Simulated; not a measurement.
# C5HF7: a spread of methods and bases

How do the results and run time of C5HF7 respond when the settings are drawn wide?

Method: the settings change from run to run; program: unnamed code, Gaussian basis.

## (1) The molecule

The geometry comes from an earlier relaxation with PBE0-D4 in a triple-zeta def2 set; it is a stationary point, not always the lowest conformer.

SMILES `FC1=CC(F)(F)C(F)(F)C1(F)F`, 13 atoms, charge 0, spin multiplicity 1.

Atoms are counted from 1 here; the program's logs count them from 0.

Bond lengths: F1–C2 1.311 Å, C2–C3 1.323 Å, C2–C10 1.500 Å, C3–C4 1.489 Å, C3–H13 1.081 Å, C4–F5 1.345 Å, C4–F6 1.351 Å, C4–C7 1.560 Å, C7–F8 1.338 Å, C7–F9 1.331 Å, C7–C10 1.558 Å, C10–F11 1.346 Å, C10–F12 1.339 Å. Angles: F1–C2–C3 127.0°, F1–C2–C10 118.5°, C3–C2–C10 114.4°, C2–C3–C4 110.4°, C2–C3–H13 127.0°, C4–C3–H13 122.6°, C3–C4–F5 112.5°, C3–C4–F6 111.6°, C3–C4–C7 104.7°, F5–C4–F6 107.0°, F5–C4–C7 111.1°, F6–C4–C7 109.9°, C4–C7–F8 109.4°, C4–C7–F9 112.6°, C4–C7–C10 104.4°, F8–C7–F9 108.9°, F8–C7–C10 109.1°, F9–C7–C10 112.2° and more.

## (2) LC-wPBE/6-31G*

Set apart from the defaults: charge -1, multiplicity 2, the search for lower states set to full.

in.yaml reads:

```yaml
crystal:
  periodic: [false, false, false]
  atoms:
    - {symbol: F, position_ang: [-1.454264, -2.013900, -0.920633]}
    - {symbol: C, position_ang: [-0.834764, -0.956764, -0.455101]}
    - {symbol: C, position_ang: [-1.346019, 0.249887, -0.272440]}
    - {symbol: C, position_ang: [-0.324624, 1.163919, 0.309006]}
    - {symbol: F, position_ang: [-0.274625, 2.349871, -0.323380]}
    - {symbol: F, position_ang: [-0.571569, 1.421730, 1.611681]}
    - {symbol: C, position_ang: [1.025093, 0.394039, 0.165418]}
    - {symbol: F, position_ang: [1.671188, 0.826718, -0.923609]}
    - {symbol: F, position_ang: [1.816487, 0.545570, 1.224979]}
    - {symbol: C, position_ang: [0.602404, -1.089947, -0.047202]}
    - {symbol: F, position_ang: [0.725648, -1.789794, 1.096001]}
    - {symbol: F, position_ang: [1.346765, -1.698943, -0.979515]}
    - {symbol: H, position_ang: [-2.361218, 0.562711, -0.470606]}
basis:
  gaussian: {orbitals: "6-31G*"}
total_charge: -1
magnetization: {spin_polarized: true, initial_magnetization: 1}
hamiltonian: {xc: {name: LC-wPBE}}
scf: {lower_state_search: full}
```

The run is started by

```console
> dft run in.yaml --threads 4 --pin off --events-out ev --progress --plain --max-ram 66560MiB --backend cpu
```

What it wrote:

```text
Functional definition: LC-wPBE
  name "LC-wPBE"
  cite "Vydrov & Scuseria, J. Chem. Phys. 125, 234109 (2006) doi:10.1063/1.2409292"
  cite "Heyd & Scuseria, J. Chem. Phys. 120, 7274 (2004) doi:10.1063/1.1668634"
  cite "Ernzerhof & Perdew, J. Chem. Phys. 109, 3313 (1998) doi:10.1063/1.476928"
  cite "Perdew, Burke & Ernzerhof, Phys. Rev. Lett. 77, 3865 (1996) doi:10.1103/PhysRevLett.77.3865"
  parent pbe
  parameter omega = 0.4/bohr
  exchange = pbe_x_sr(omega) + exact_x_lr(omega)
  correlation = pbe_c
1739 factors; their error is unknown
570 factors; integrals over basis functions are off by at most 8.8e-6 eV
mean field evaluation 1: about -24196.3170 eV, gradient 4.1e1 eV
mean field evaluation 2: about -24198.1364 eV, gradient 3.8e1 eV
mean field evaluation 4: about -24202.8385 eV, gradient 1.9e0 eV
mean field evaluation 8: about -24202.8544 eV, gradient 1.6e-1 eV
mean field evaluation 16: about -24202.6786 eV, gradient 4.6e-3 eV
mean field evaluation 32: about -24043.9395 eV, gradient 1.6e2 eV
mean field evaluation 64: about -24202.6238 eV, gradient 5.4e0 eV
mean field evaluation 96: about -24202.8517 eV, gradient 3.0e-1 eV
mean field evaluation 128: about -24202.6786 eV, gradient 3.2e-2 eV
mean field evaluation 160: about -24202.6786 eV, gradient 3.0e-3 eV
mean field evaluation 192: about -24202.6786 eV, gradient 3.7e-4 eV
mean field -24202.67862540 eV, -889.4320343185 hartree, gradient 6.7e-5 eV, S^2 0.753453; 6 other end points of the search recorded, 0 dependent functions left out
reference -24202.67862540 eV, -889.4320343186 hartree; 48, 47 occupied and 134, 135 virtual orbitals, 1739 factors
Total energy: -24202.67862540 eV, -889.4320343186 hartree
```

It took 37 s on 4 threads of AMD EPYC 7R13, shared host; peak memory 0.83 GiB.

⟨S²⟩ 0.753.

## (3) HSE06/pcseg-2

Set apart from the defaults: a point charge of 0.50 e beside it, the search for lower states set to full.

in.yaml: that of step 2 with these lines changed.

```diff
@@ -17,6 +17,5 @@
 basis:
-  gaussian: {orbitals: "6-31G*"}
-total_charge: -1
-magnetization: {spin_polarized: true, initial_magnetization: 1}
-hamiltonian: {xc: {name: LC-wPBE}}
+  gaussian: {orbitals: pcseg-2, point_charges: [{charge: 0.50, position_ang: [4.468, 0.727, -0.791]}]}
+hamiltonian: {xc: {name: HSE06}}
 scf: {lower_state_search: full}
+output: {forces: true}
```

The run is started by

```console
> dft run in.yaml --threads 4 --pin off --events-out ev --progress --plain --max-ram 66560MiB --backend cuda --devices 0, --max-vram 37GiB
```

What it wrote:

```text
Functional definition: HSE06
  name "HSE06"
  cite "Heyd, Scuseria & Ernzerhof, J. Chem. Phys. 118, 8207 (2003) doi:10.1063/1.1564060"
  cite "Krukau, Vydrov, Izmaylov & Scuseria, J. Chem. Phys. 125, 224106 (2006) doi:10.1063/1.2404663"
  cite "Heyd & Scuseria, J. Chem. Phys. 120, 7274 (2004) doi:10.1063/1.1668634"
  cite "Ernzerhof & Perdew, J. Chem. Phys. 109, 3313 (1998) doi:10.1063/1.476928"
  cite "Perdew, Burke & Ernzerhof, Phys. Rev. Lett. 77, 3865 (1996) doi:10.1103/PhysRevLett.77.3865"
  parent pbe
  parameter a = 0.25
  parameter omega = 0.11/bohr
  # The whole range is PBE's own exchange, as in plane waves. The composition of these papers is wPBEh.
  exchange = pbe_x - a*pbe_x_sr(omega) + a*exact_x_sr(omega)
  correlation = pbe_c
1937 factors; their error is unknown
121 factors; integrals over basis functions are off by at most 2.3e-7 eV
mean field evaluation 1: about -24197.9795 eV, gradient 5.7e1 eV
mean field evaluation 2: about -24196.1564 eV, gradient 6.2e1 eV
mean field evaluation 4: about -24203.2842 eV, gradient 3.2e0 eV
mean field evaluation 8: about -24203.2939 eV, gradient 1.1e-1 eV
mean field evaluation 16: about -24203.3014 eV, gradient 6.6e-4 eV
mean field -24203.30135966 eV, -889.4549193806 hartree, gradient 1.9e-5 eV, S^2 0.000000; 0 other end points of the search recorded, 0 dependent functions left out
the calculation of the forces begins
reference -24203.30139593 eV, -889.4549207134 hartree; 47, 47 occupied and 327, 327 virtual orbitals, 1937 factors
Total energy: -24203.30139593 eV, -889.4549207134 hartree
Atom 0 at    -1.454264    -2.013900    -0.920633 Å, force     0.103765     0.095450     0.058706 eV/Å
Atom 1 at    -0.834764    -0.956764    -0.455101 Å, force    -0.142620    -0.083239    -0.090398 eV/Å
Atom 2 at    -1.346019     0.249887    -0.272440 Å, force     0.029381    -0.004611    -0.016595 eV/Å
Atom 3 at    -0.324624     1.163919     0.309006 Å, force    -0.235616     0.116405     0.096339 eV/Å
Atom 4 at    -0.274625     2.349871    -0.323380 Å, force     0.075007    -0.029094    -0.000919 eV/Å
Atom 5 at    -0.571569     1.421730     1.611681 Å, force     0.089094    -0.029306    -0.096001 eV/Å
Atom 6 at     1.025093     0.394039     0.165418 Å, force    -0.508619    -0.173676     0.274060 eV/Å
Atom 7 at     1.671188     0.826718    -0.923609 Å, force     0.416501     0.128835    -0.232858 eV/Å
Atom 8 at     1.816487     0.545570     1.224979 Å, force     0.229361     0.044316    -0.016946 eV/Å
Atom 9 at     0.602404    -1.089947    -0.047202 Å, force    -0.215568    -0.141713     0.143279 eV/Å
Atom 10 at     0.725648    -1.789794     1.096001 Å, force     0.071823     0.069728    -0.080392 eV/Å
Atom 11 at     1.346765    -1.698943    -0.979515 Å, force     0.151591    -0.002998    -0.055156 eV/Å
Atom 12 at    -2.361218     0.562711    -0.470606 Å, force     0.020619     0.002286     0.015908 eV/Å
Dipole moment:    -0.652305    -0.063408    -0.114850 e Å
```

Wall time 6 s (1 × H100 (card shared with other runs) with 4 threads of AMD EPYC 7R13, shared host); peak host memory 1 GiB.

Largest force 0.603 eV/Å, dipole 3.20 D.

## (4) r2SCANh/x2c-TZVPPall

Set apart from the defaults: finite nuclei, D3(BJ) dispersion.

in.yaml: that of step 3 with these lines changed.

```diff
@@ -17,5 +17,4 @@
 basis:
-  gaussian: {orbitals: pcseg-2, point_charges: [{charge: 0.50, position_ang: [4.468, 0.727, -0.791]}]}
-hamiltonian: {xc: {name: HSE06}}
-scf: {lower_state_search: full}
+  gaussian: {orbitals: x2c-TZVPPall, nuclear_model: gaussian}
+hamiltonian: {xc: {name: r2SCANh}, dispersion: d3bj}
 output: {forces: true}
```

Same command.

What it wrote:

```text
Warning: the engine holds no damping parameters fitted to this dispersion correction and functional, so the run takes those fitted to r2scanh beside the three-body term, which d3bj leaves out (hamiltonian.dispersion, under Limitations)
Functional definition: r2SCANh
  name "r2SCANh"
  cite "Bursch, Neugebauer, Ehlert & Grimme, J. Chem. Phys. 156, 134105 (2022) doi:10.1063/5.0086040"
  cite "Furness, Kaplan, Ning, Perdew & Sun, J. Phys. Chem. Lett. 11, 8208 (2020) doi:10.1021/acs.jpclett.0c02405"
  cite "Furness, Kaplan, Ning, Perdew & Sun, J. Phys. Chem. Lett. 11, 9248 (2020) doi:10.1021/acs.jpclett.0c03077"
  parent r2scan
  parameter a = 0.1
  parameter k0 = 0.174
  parameter k1 = 0.065
  parameter a1 = 4.9479
  exchange = (1 - a)*r2scan_x(k0 = k0, k1 = k1, a1 = a1) + a*exact_x
  correlation = r2scan_c
2051 factors; their error is unknown
mean field evaluation 1: about -24230.2514 eV, gradient 5.8e1 eV
mean field evaluation 2: about -24228.1203 eV, gradient 6.5e1 eV
mean field evaluation 4: about -24235.5634 eV, gradient 3.1e0 eV
mean field evaluation 8: about -24235.5828 eV, gradient 4.7e-1 eV
mean field evaluation 16: about -24235.5698 eV, gradient 3.5e-3 eV
mean field -24235.56974426 eV, -890.6407606423 hartree, gradient 7.4e-5 eV, S^2 0.000000; 0 other end points of the search recorded, 0 dependent functions left out
the calculation of the forces begins
reference -24235.56975141 eV, -890.6407609051 hartree; 47, 47 occupied and 339, 339 virtual orbitals, 2051 factors
Total energy: -24235.66506844 eV, -890.6442637413 hartree
Relativity: scalar
Atom 0 at    -1.454264    -2.013900    -0.920633 Å, force    -0.033282    -0.105807    -0.038274 eV/Å
Atom 1 at    -0.834764    -0.956764    -0.455101 Å, force     0.075374     0.090159     0.043610 eV/Å
Atom 2 at    -1.346019     0.249887    -0.272440 Å, force    -0.128051     0.063753    -0.025392 eV/Å
Atom 3 at    -0.324624     1.163919     0.309006 Å, force     0.000861    -0.179624    -0.103266 eV/Å
Atom 4 at    -0.274625     2.349871    -0.323380 Å, force     0.018253     0.124233    -0.049322 eV/Å
Atom 5 at    -0.571569     1.421730     1.611681 Å, force    -0.003879     0.037654     0.142090 eV/Å
Atom 6 at     1.025093     0.394039     0.165418 Å, force    -0.129110    -0.050765     0.033160 eV/Å
Atom 7 at     1.671188     0.826718    -0.923609 Å, force     0.052846     0.037508    -0.110291 eV/Å
Atom 8 at     1.816487     0.545570     1.224979 Å, force     0.072503     0.011302     0.104477 eV/Å
Atom 9 at     0.602404    -1.089947    -0.047202 Å, force    -0.108234     0.128108    -0.048752 eV/Å
Atom 10 at     0.725648    -1.789794     1.096001 Å, force     0.026210    -0.068789     0.119987 eV/Å
Atom 11 at     1.346765    -1.698943    -0.979515 Å, force     0.077031    -0.065396    -0.085790 eV/Å
Atom 12 at    -2.361218     0.562711    -0.470606 Å, force     0.079477    -0.022337     0.017763 eV/Å
Dipole moment:    -0.448759    -0.040920    -0.146634 e Å
```

Wall time 6.5 s (1 × H100 (card shared with other runs) with 4 threads of AMD EPYC 7R13, shared host); peak host memory 1 GiB.

Largest force 0.207 eV/Å, dipole 2.28 D.

## (5) RPBE/6-31G

Options: a point charge of 0.50 e beside it, D4 dispersion, relativity set to scalar, the search for lower states set to off.

in.yaml: that of step 4 with these lines changed.

```diff
@@ -17,4 +17,5 @@
 basis:
-  gaussian: {orbitals: x2c-TZVPPall, nuclear_model: gaussian}
-hamiltonian: {xc: {name: r2SCANh}, dispersion: d3bj}
+  gaussian: {orbitals: 6-31G, point_charges: [{charge: 0.50, position_ang: [6.760, 0.479, 0.044]}]}
+hamiltonian: {xc: {name: RPBE}, dispersion: d4, pseudopotentials: {relativity: scalar}}
+scf: {lower_state_search: off}
 output: {forces: true}
```

The run is started by

```console
> dft run in.yaml --threads 4 --pin off --events-out ev --progress --plain --max-ram 66560MiB --backend cpu
```

What it wrote:

```text
Functional definition: RPBE
  name "RPBE"
  cite "Hammer, Hansen & Nørskov, Phys. Rev. B 59, 7413 (1999) doi:10.1103/PhysRevB.59.7413"
  cite "Perdew, Burke & Ernzerhof, Phys. Rev. Lett. 77, 3865 (1996) doi:10.1103/PhysRevLett.77.3865"
  parameter kappa = 0.804
  parameter beta = 0.06672455060314922
  exchange = rpbe_x(kappa = kappa, mu = beta*pi^2/3)
  correlation = pbe_c(beta = beta)
these checks for a lower state are left out or cut short: stability, starts, cluster_reference, orbital_swaps, neighbouring_geometries, increment
1520 factors; their error is unknown
mean field evaluation 1: about -24221.7238 eV, gradient 5.4e1 eV
mean field evaluation 2: about -24212.4461 eV, gradient 8.7e1 eV
mean field evaluation 4: about -24226.9093 eV, gradient 4.9e0 eV
mean field evaluation 8: about -24226.9563 eV, gradient 1.4e-1 eV
mean field evaluation 16: about -24226.7988 eV, gradient 1.7e-4 eV
mean field -24226.79880608 eV, -890.3184346093 hartree, gradient 8.1e-7 eV, S^2 0.000000; 0 other end points of the search recorded, 0 dependent functions left out
the calculation of the forces begins
reference -24226.79882191 eV, -890.3184351910 hartree; 47, 47 occupied and 63, 63 virtual orbitals, 1520 factors
Total energy: -24228.20338971 eV, -890.3700521059 hartree
Relativity: scalar
Atom 0 at    -1.454264    -2.013900    -0.920633 Å, force    -1.467863    -2.492479    -1.105906 eV/Å
Atom 1 at    -0.834764    -0.956764    -0.455101 Å, force     1.319454     1.020226     0.592457 eV/Å
Atom 2 at    -1.346019     0.249887    -0.272440 Å, force    -0.642337     0.881314    -0.005803 eV/Å
Atom 3 at    -0.324624     1.163919     0.309006 Å, force     0.098248    -2.228156    -1.030791 eV/Å
Atom 4 at    -0.274625     2.349871    -0.323380 Å, force     0.172916     2.669367    -1.575920 eV/Å
Atom 5 at    -0.571569     1.421730     1.611681 Å, force    -0.487222     0.428191     3.001011 eV/Å
Atom 6 at     1.025093     0.394039     0.165418 Å, force    -2.662526    -1.073277     0.021162 eV/Å
Atom 7 at     1.671188     0.826718    -0.923609 Å, force     1.531203     1.025783    -2.736437 eV/Å
Atom 8 at     1.816487     0.545570     1.224979 Å, force     1.909625     0.325622     2.699812 eV/Å
Atom 9 at     0.602404    -1.089947    -0.047202 Å, force    -1.629822     2.246522    -0.245951 eV/Å
Atom 10 at     0.725648    -1.789794     1.096001 Å, force     0.276695    -1.517680     2.741690 eV/Å
Atom 11 at     1.346765    -1.698943    -0.979515 Å, force     1.802191    -1.380806    -2.327629 eV/Å
Atom 12 at    -2.361218     0.562711    -0.470606 Å, force    -0.206715     0.094152    -0.029106 eV/Å
Dipole moment:    -0.524175    -0.046793    -0.151658 e Å
Checks for a lower state left out: stability, starts, cluster_reference, orbital_swaps, neighbouring_geometries, increment
```

It took 2 s on 4 threads of AMD EPYC 7R13, shared host.

Largest force 3.323 eV/Å, dipole 2.63 D.

## (6) revPBE0/6-31G

Options: atoms shaken by 0.15 Å, a grid of angular degree 11.

in.yaml reads:

```yaml
crystal:
  periodic: [false, false, false]
  atoms:
    - {symbol: F, position_ang: [-1.440938, -2.085109, -1.100403]}
    - {symbol: C, position_ang: [-0.971654, -0.865443, -0.597505]}
    - {symbol: C, position_ang: [-1.293744, 0.404310, -0.367002]}
    - {symbol: C, position_ang: [-0.552066, 1.104058, 0.524338]}
    - {symbol: F, position_ang: [-0.171422, 2.408424, -0.132264]}
    - {symbol: F, position_ang: [-0.732814, 1.604825, 1.750280]}
    - {symbol: C, position_ang: [1.222446, 0.465044, 0.128526]}
    - {symbol: F, position_ang: [1.857511, 0.672817, -0.911823]}
    - {symbol: F, position_ang: [2.148002, 0.436073, 1.431701]}
    - {symbol: C, position_ang: [0.548631, -1.120204, -0.135404]}
    - {symbol: F, position_ang: [0.790668, -1.919923, 1.002137]}
    - {symbol: F, position_ang: [1.260781, -1.795663, -1.269048]}
    - {symbol: H, position_ang: [-2.546709, 0.526475, -0.192594]}
basis:
  gaussian: {orbitals: 6-31G, final_grid: {core_spheres: 5, valence_spheres: 4, degree: 11}}
hamiltonian: {xc: {name: revPBE0}}
```

Launched as before.

What it wrote:

```text
Functional definition: revPBE0
  name "revPBE0"
  cite "Zhang & Yang, Phys. Rev. Lett. 80, 890 (1998) doi:10.1103/PhysRevLett.80.890"
  cite "Adamo & Barone, J. Chem. Phys. 110, 6158 (1999) doi:10.1063/1.478522"
  cite "Perdew, Burke & Ernzerhof, Phys. Rev. Lett. 77, 3865 (1996) doi:10.1103/PhysRevLett.77.3865"
  parameter a = 0.25
  parameter kappa = 1.245
  parameter beta = 0.06672455060314922
  exchange = (1 - a)*pbe_x(kappa = kappa, mu = beta*pi^2/3) + a*exact_x
  correlation = pbe_c(beta = beta)
1195 factors; integrals over basis functions are off by at most 1.9e-4 eV
mean field evaluation 1: about -24186.9749 eV, gradient 5.9e1 eV
mean field evaluation 2: about -24168.5108 eV, gradient 1.2e2 eV
mean field evaluation 4: about -24193.6311 eV, gradient 5.0e0 eV
mean field evaluation 8: about -24194.0050 eV, gradient 8.3e-1 eV
mean field evaluation 16: about -24194.0071 eV, gradient 4.6e-4 eV
mean field -24194.00711384 eV, -889.1133621467 hartree, gradient 4.7e-5 eV, S^2 0.000000; 0 other end points of the search recorded, 0 dependent functions left out
reference -24194.00714376 eV, -889.1133632462 hartree; 47, 47 occupied and 63, 63 virtual orbitals, 1195 factors
Total energy: -24194.00714376 eV, -889.1133632462 hartree
```

It took 1.8 s on 4 threads of AMD EPYC 7R13, shared host; peak memory 0.3 GiB.

## (7) HF/def2-SVPD

in.yaml reads:

```yaml
crystal:
  periodic: [false, false, false]
  atoms:
    - {symbol: F, position_ang: [-1.454264, -2.013900, -0.920633]}
    - {symbol: C, position_ang: [-0.834764, -0.956764, -0.455101]}
    - {symbol: C, position_ang: [-1.346019, 0.249887, -0.272440]}
    - {symbol: C, position_ang: [-0.324624, 1.163919, 0.309006]}
    - {symbol: F, position_ang: [-0.274625, 2.349871, -0.323380]}
    - {symbol: F, position_ang: [-0.571569, 1.421730, 1.611681]}
    - {symbol: C, position_ang: [1.025093, 0.394039, 0.165418]}
    - {symbol: F, position_ang: [1.671188, 0.826718, -0.923609]}
    - {symbol: F, position_ang: [1.816487, 0.545570, 1.224979]}
    - {symbol: C, position_ang: [0.602404, -1.089947, -0.047202]}
    - {symbol: F, position_ang: [0.725648, -1.789794, 1.096001]}
    - {symbol: F, position_ang: [1.346765, -1.698943, -0.979515]}
    - {symbol: H, position_ang: [-2.361218, 0.562711, -0.470606]}
basis:
  gaussian: {orbitals: def2-SVPD}
hamiltonian: {xc: {name: HF}}
output: {forces: true}
```

The command is unchanged.

What it wrote:

```text
Functional definition: HF
  name "HF"
  cite "Fock, Z. Phys. 61, 126 (1930) doi:10.1007/BF01340294"
  parent pbe
  exchange = exact_x
  correlation = 0
2636 factors; integrals over basis functions are off by at most 9.9e-4 eV
mean field evaluation 1: about -24082.0271 eV, gradient 6.3e1 eV
mean field evaluation 2: about -24082.2660 eV, gradient 6.4e1 eV
mean field evaluation 4: about -24090.0558 eV, gradient 5.9e0 eV
mean field evaluation 8: about -24090.1713 eV, gradient 1.3e-1 eV
mean field -24090.17146737 eV, -885.2974725210 hartree, gradient 1.7e-5 eV, S^2 0.000000; 0 other end points of the search recorded, 0 dependent functions left out
the calculation of the forces begins
reference -24090.17146737 eV, -885.2974725210 hartree; 47, 47 occupied and 222, 222 virtual orbitals, 2636 factors
Total energy: -24090.17146737 eV, -885.2974725210 hartree
Atom 0 at    -1.454264    -2.013900    -0.920633 Å, force     0.351280     0.599983     0.275723 eV/Å
Atom 1 at    -0.834764    -0.956764    -0.455101 Å, force    -0.614437    -0.096323    -0.209308 eV/Å
Atom 2 at    -1.346019     0.249887    -0.272440 Å, force    -0.004978    -0.590843    -0.145809 eV/Å
Atom 3 at    -0.324624     1.163919     0.309006 Å, force     0.260185     0.960445     0.486490 eV/Å
Atom 4 at    -0.274625     2.349871    -0.323380 Å, force    -0.037859    -0.853148     0.519838 eV/Å
Atom 5 at    -0.571569     1.421730     1.611681 Å, force     0.181640    -0.160369    -0.993359 eV/Å
Atom 6 at     1.025093     0.394039     0.165418 Å, force     0.721430     0.273578     0.037277 eV/Å
Atom 7 at     1.671188     0.826718    -0.923609 Å, force    -0.465005    -0.314494     0.841642 eV/Å
Atom 8 at     1.816487     0.545570     1.224979 Å, force    -0.547795    -0.083123    -0.843868 eV/Å
Atom 9 at     0.602404    -1.089947    -0.047202 Å, force     0.708627    -0.637697     0.174923 eV/Å
Atom 10 at     0.725648    -1.789794     1.096001 Å, force    -0.083303     0.510926    -0.901059 eV/Å
Atom 11 at     1.346765    -1.698943    -0.979515 Å, force    -0.554831     0.440960     0.751785 eV/Å
Atom 12 at    -2.361218     0.562711    -0.470606 Å, force     0.085044    -0.049896     0.005725 eV/Å
Dipole moment:    -0.520823    -0.005972    -0.160287 e Å
```

Run time: 11 s. Hardware: 4 threads of AMD EPYC 7R13, shared host; peak memory 1.4 GiB.

Largest force 1.108 eV/Å, dipole 2.62 D.

(Part 1 of 2 ends here.)
